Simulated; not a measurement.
# W2N: shifting one sublattice

This session takes W2N and sets out to measure how stiffly every W atom is held.

Method: DFT PBEsol, scalar-relativistic, plane waves, PAW.

2 further runs of the same task are left out: 2 set aside as unsound or not needed. Runs told in other sessions of the task aren't counted.

## (1) The starting structure

The structure is trigonal, space group P-3m1 (No. 164). Conventional cell: a = 2.802 Å, b = 2.802 Å, c = 17.452 Å, α = 90.00°, β = 90.00°, γ = 120.00°. Around W (site symmetry 3m) lie 3 N at 2.08 Å. W (site symmetry 3m) is surrounded by 1 N at 1.95 Å. Around W (site symmetry 3m) lie 3 N at 2.16 Å. N (site symmetry -3m) is surrounded by 6 W at 2.16 Å. N (site symmetry 3m) has 4 W at 1.95 to 2.08 Å in its first shell of neighbours.

Coordinates:

```xyz
9
Lattice="2.8025 0.0000 0.0000 -1.4012 2.4270 0.0000 0.0000 0.0000 17.4517" Properties=species:S:1:pos:R:3 pbc="T T T"
W     0.0000    0.0000    1.3251
W     0.0000    0.0000   16.1266
W     0.0000    1.6180    4.5814
W     1.4012    0.8090   12.8703
W     0.0000    1.6180    7.2879
W     1.4012    0.8090   10.1637
N     0.0000    0.0000    8.7258
N     0.0000    1.6180    2.6297
N     1.4012    0.8090   14.8220
```

It goes back to an entry of the Materials Project, which need not be the stable form.

This cell was relaxed beforehand with the same method: volume 13.19 Å³/atom, gap on the mesh none (metal).

## (2) The reference cell

Reference values: F = -62670.9573 eV; pressure 0.24 GPa; largest force 0.060 eV/Å; gap on the mesh none (metal). It was computed beforehand with the settings of the runs below.

## (3) Next: shifting one sublattice

Every W atom is moved by x along the Cartesian unit vector (-0.674, -0.389, 0.628); the cell and all other atoms stay fixed. Forces below are components along that vector, summed over the moved atoms.

## (4) At x = -0.200 Å

The input, input.yaml:

```yaml
crystal:
  lattice:
    - [2.802464312, 0.0, 0.0]
    - [-1.401232156, 2.4270052874, 0.0]
    - [0.0, 0.0, 17.4516838862]
  atoms:
    - { symbol: W, position: [0.0641511194, 0.0320755597, 0.0687370712] }
    - { symbol: W, position: [0.0641511194, 0.0320755597, 0.9168763524] }
    - { symbol: W, position: [0.3974844527, 0.6987422264, 0.2553244204] }
    - { symbol: W, position: [0.7308177861, 0.365408893, 0.7302890032] }
    - { symbol: W, position: [0.3974844527, 0.6987422264, 0.4104134865] }
    - { symbol: W, position: [0.7308177861, 0.365408893, 0.5751999371] }
    - { symbol: "N", position: [0.0, 0.0, 0.5] }
    - { symbol: "N", position: [0.3333333333, 0.6666666667, 0.1506839332] }
    - { symbol: "N", position: [0.6666666667, 0.3333333333, 0.8493160668] }
basis:
  ecutwfc: 420
kpoints:
  mp_grid: { grid: [18, 18, 4] }
hamiltonian:
  xc: pbesol
scf:
  occupations: { method: gaussian, width: 0.15 }
output:
  forces: true
  stress: true
  eigenvalues: true
```

The run is started by

```
$ dft run input.yaml --threads 2 --pin off --max-ram 5120MiB --backend cpu --events-out ev --progress --plain --runs-dir out
```

The log of the run (excerpt; [...] marks lines left out):

```text
Warning: RAYON_NUM_THREADS=2 ignored (pool sized by the plan → 2); use --threads N
[...]
Pseudopotentials: kind: paw
Pseudopotential: W, paw, valence charge 14, recommended cutoff 420 eV (normal), W.paw
Pseudopotential: N, paw, valence charge 5, recommended cutoff 420 eV (normal), N.paw
Functional definition: PBEsol
[...]
Crystal: 9 atoms, lattice volume = 118.699 Å³
Basis set: ecut = 420 eV, 2363 PW (Γ), exchange–correlation on 40×40×240 points (8 copies of the dense FFT grid, shifted against one another)
Bands: 60, of which v1, the nominal top of the filled ones, is band 50 counted from 1 (49 counted from 0)
Symmetry: 2 space group operations
Space group: Cm (ITA 8), of the structure as read, at distance tolerance 4.9e-5 Å
k-points: 353 of 1296 (time reversal used)
[...]
SCF iter   1: F=—  HF=-62670.594049 eV  |F-HF|=—  |Δ(HF+E_count)|=         —  Δρ=2.84e-2  dr2=1.04e1  ethr=1.77e-3  ⟨swp⟩=4.7  Hψ=79589  notcnv=0
[...]
SCF iter   9: F=-62670.191349 eV  HF=-62670.191349 eV  |F-HF|=2.20e-8  |Δ(HF+E_count)|=   1.89e-8  Δρ=2.05e-6  dr2=2.42e-8  ethr=1.01e-10  ⟨swp⟩=4.0  Hψ=64149  notcnv=0
[...]
SCF converged after 9 iterations
Free energy (F): -62670.191349 eV
[...]
E sigma→0 (E₀):  -62670.152610 eV
Entropy (-TS):   -0.077477 eV (-8.609 meV/atom)
Fermi energy:    19.689642 eV
[...]
--- Forces (eV/Å), atoms counted from 1 ---
  atom   1  W     -0.48761544    -0.28152490     1.10953143
  atom   2  W     -1.78780856    -1.03219175     2.15304313
  atom   3  W      0.36692174     0.21184237     1.51123738
  atom   4  W      0.08824423     0.05094783     0.62378644
  atom   5  W     -0.32907093    -0.18998919     1.09672566
  atom   6  W     -0.73528668    -0.42451796     1.75545201
  atom   7  N      0.72087976     0.41620012    -2.32917927
  atom   8  N      0.40936850     0.23634901    -2.96090134
[...]
--- Stress (GPa, compression-positive) ---
        4.720964       0.714528      -1.665510
        0.714528       3.895898      -0.961582
       -1.665510      -0.961582       3.772646
  P = ⅓ Tr σ = 4.1298 GPa (41.298 kbar)
--- Band table (eV; the first three rows and the last of 353) ---
[...]
```

Wall time 59 s (2 threads of Intel Xeon 6975P-C (Granite Rapids), shared host); peak memory 1.7 GiB.

## (5) Point x = 0.150 Å

The input, input.yaml:

```yaml
crystal:
  lattice:
    - [2.802464312, 0.0, 0.0]
    - [-1.401232156, 2.4270052874, 0.0]
    - [0.0, 0.0, 17.4516838862]
  atoms:
    - { symbol: W, position: [-0.0481133396, -0.0240566698, 0.0813253255] }
    - { symbol: W, position: [-0.0481133396, -0.0240566698, 0.9294646067] }
    - { symbol: W, position: [0.2852199938, 0.6426099969, 0.2679126747] }
    - { symbol: W, position: [0.6185533271, 0.3092766636, 0.7428772575] }
    - { symbol: W, position: [0.2852199938, 0.6426099969, 0.4230017408] }
    - { symbol: W, position: [0.6185533271, 0.3092766636, 0.5877881914] }
    - { symbol: "N", position: [0.0, 0.0, 0.5] }
    - { symbol: "N", position: [0.3333333333, 0.6666666667, 0.1506839332] }
    - { symbol: "N", position: [0.6666666667, 0.3333333333, 0.8493160668] }
basis:
  ecutwfc: 420
kpoints:
  mp_grid: { grid: [18, 18, 4] }
hamiltonian:
  xc: pbesol
scf:
  occupations: { method: gaussian, width: 0.15 }
output:
  forces: true
  stress: true
  eigenvalues: true
```

The run is started by

```
$ dft run input.yaml --threads 2 --pin off --max-ram 5120MiB --backend cpu --events-out ev --progress --plain --runs-dir out
```

The log of the run (excerpt; [...] marks lines left out):

```text
Warning: RAYON_NUM_THREADS=2 ignored (pool sized by the plan → 2); use --threads N
[...]
[... 4 set-up lines as earlier in the session ...]
[...]
Crystal: 9 atoms, lattice volume = 118.699 Å³
Basis set: ecut = 420 eV, 2363 PW (Γ), exchange–correlation on 40×40×240 points (8 copies of the dense FFT grid, shifted against one another)
Bands: 60, of which v1, the nominal top of the filled ones, is band 50 counted from 1 (49 counted from 0)
[... 2 set-up lines as earlier in the session ...]
k-points: 353 of 1296 (time reversal used)
[...]
SCF converged after 9 iterations
Free energy (F): -62670.528743 eV
[...]
E sigma→0 (E₀):  -62670.491456 eV
Entropy (-TS):   -0.074573 eV (-8.286 meV/atom)
Fermi energy:    19.677581 eV
[...]
--- Forces (eV/Å), atoms counted from 1 ---
  atom   1  W      1.16249581     0.67116727    -1.53411895
  atom   2  W      0.44514852     0.25700662    -0.92010122
  atom   3  W     -0.09626157    -0.05557664    -0.57910843
  atom   4  W     -0.25772198    -0.14879585    -1.02973402
  atom   5  W      0.52514220     0.30319099    -1.22944359
  atom   6  W      0.29175233     0.16844329    -0.89496754
  atom   7  N     -0.55283861    -0.31918152     1.73162465
  atom   8  N     -1.12980652    -0.65229410     2.23487469
[...]
--- Stress (GPa, compression-positive) ---
        2.687617       0.353975      -0.915290
        0.353975       2.278882      -0.528443
       -0.915290      -0.528443       2.282035
  P = ⅓ Tr σ = 2.4162 GPa (24.162 kbar)
--- Band table (eV; the first three rows and the last of 353) ---
[...]
```

Run time: 54 s. Hardware: 2 threads of Intel Xeon 6975P-C (Granite Rapids), shared host; peak memory 1.7 GiB.

## (6) x = -0.100 Å

The input, input.yaml:

```yaml
crystal:
  lattice:
    - [2.802464312, 0.0, 0.0]
    - [-1.401232156, 2.4270052874, 0.0]
    - [0.0, 0.0, 17.4516838862]
  atoms:
    - { symbol: W, position: [0.0320755597, 0.0160377799, 0.0723337153] }
    - { symbol: W, position: [0.0320755597, 0.0160377799, 0.9204729965] }
    - { symbol: W, position: [0.365408893, 0.6827044465, 0.2589210645] }
    - { symbol: W, position: [0.6987422264, 0.3493711132, 0.7338856473] }
    - { symbol: W, position: [0.365408893, 0.6827044465, 0.4140101306] }
    - { symbol: W, position: [0.6987422264, 0.3493711132, 0.5787965812] }
    - { symbol: "N", position: [0.0, 0.0, 0.5] }
    - { symbol: "N", position: [0.3333333333, 0.6666666667, 0.1506839332] }
    - { symbol: "N", position: [0.6666666667, 0.3333333333, 0.8493160668] }
basis:
  ecutwfc: 420
kpoints:
  mp_grid: { grid: [18, 18, 4] }
hamiltonian:
  xc: pbesol
scf:
  occupations: { method: gaussian, width: 0.15 }
output:
  forces: true
  stress: true
  eigenvalues: true
```

The run is started by

```
$ dft run input.yaml --threads 2 --pin off --max-ram 5120MiB --backend cpu --events-out ev --progress --plain --runs-dir out
```

The log of the run (excerpt; [...] marks lines left out):

```text
Warning: RAYON_NUM_THREADS=2 ignored (pool sized by the plan → 2); use --threads N
[...]
[... 4 set-up lines as earlier in the session ...]
[...]
Crystal: 9 atoms, lattice volume = 118.699 Å³
Basis set: ecut = 420 eV, 2363 PW (Γ), exchange–correlation on 40×40×240 points (8 copies of the dense FFT grid, shifted against one another)
Bands: 60, of which v1, the nominal top of the filled ones, is band 50 counted from 1 (49 counted from 0)
[... 2 set-up lines as earlier in the session ...]
k-points: 353 of 1296 (time reversal used)
[...]
SCF converged after 8 iterations
Free energy (F): -62670.767308 eV
[...]
E sigma→0 (E₀):  -62670.731668 eV
Entropy (-TS):   -0.071281 eV (-7.920 meV/atom)
Fermi energy:    19.670351 eV
[...]
--- Forces (eV/Å), atoms counted from 1 ---
  atom   1  W     -0.35898031    -0.20725738     0.67728385
  atom   2  W     -0.67187025    -0.38790447     0.96616673
  atom   3  W      0.15829506     0.09139169     0.61587720
  atom   4  W      0.08480326     0.04896119     0.46716869
  atom   5  W     -0.22694223    -0.13102516     0.66043054
  atom   6  W     -0.33208357    -0.19172854     0.74920226
  atom   7  N      0.38056924     0.21972175    -1.14762922
  atom   8  N      0.32095279     0.18530218    -1.49307978
[...]
--- Stress (GPa, compression-positive) ---
        1.267688       0.149037      -0.395347
        0.149037       1.095595      -0.228254
       -0.395347      -0.228254       1.246371
  P = ⅓ Tr σ = 1.2032 GPa (12.032 kbar)
--- Band table (eV; the first three rows and the last of 353) ---
[...]
```

Wall time 52 s (2 threads of Intel Xeon 6975P-C (Granite Rapids), shared host); peak memory 1.7 GiB.

## (7) The scan collected

All points in order; energies are free energies above the reference cell:

```csv
x (Å),ΔE (meV/cell),force on the moved atoms (eV/Å),pressure (GPa)
-0.200,765.9,7.771,4.1
-0.100,190.0,3.807,1.2
0.000,0.0,0.000,0.2
0.150,428.5,-5.745,2.4
```

## (8) What came out

| quantity | value |
| --- | --- |
| force constant along x, from the points at -0.100, 0 and 0.150 Å | 38.16 eV/Å² for the 6 moved atoms together |

The restoring force grows by 38.16 eV/Å per Å near the site for the 6 atoms together, 6.36 on average. The step of 0.15 Å is wide, so anharmonic terms mix in. No sampled point lies below the undisturbed cell. The runs treat W without spin-orbit coupling. The final runs have no spin polarisation, so a magnetic state may lie lower.
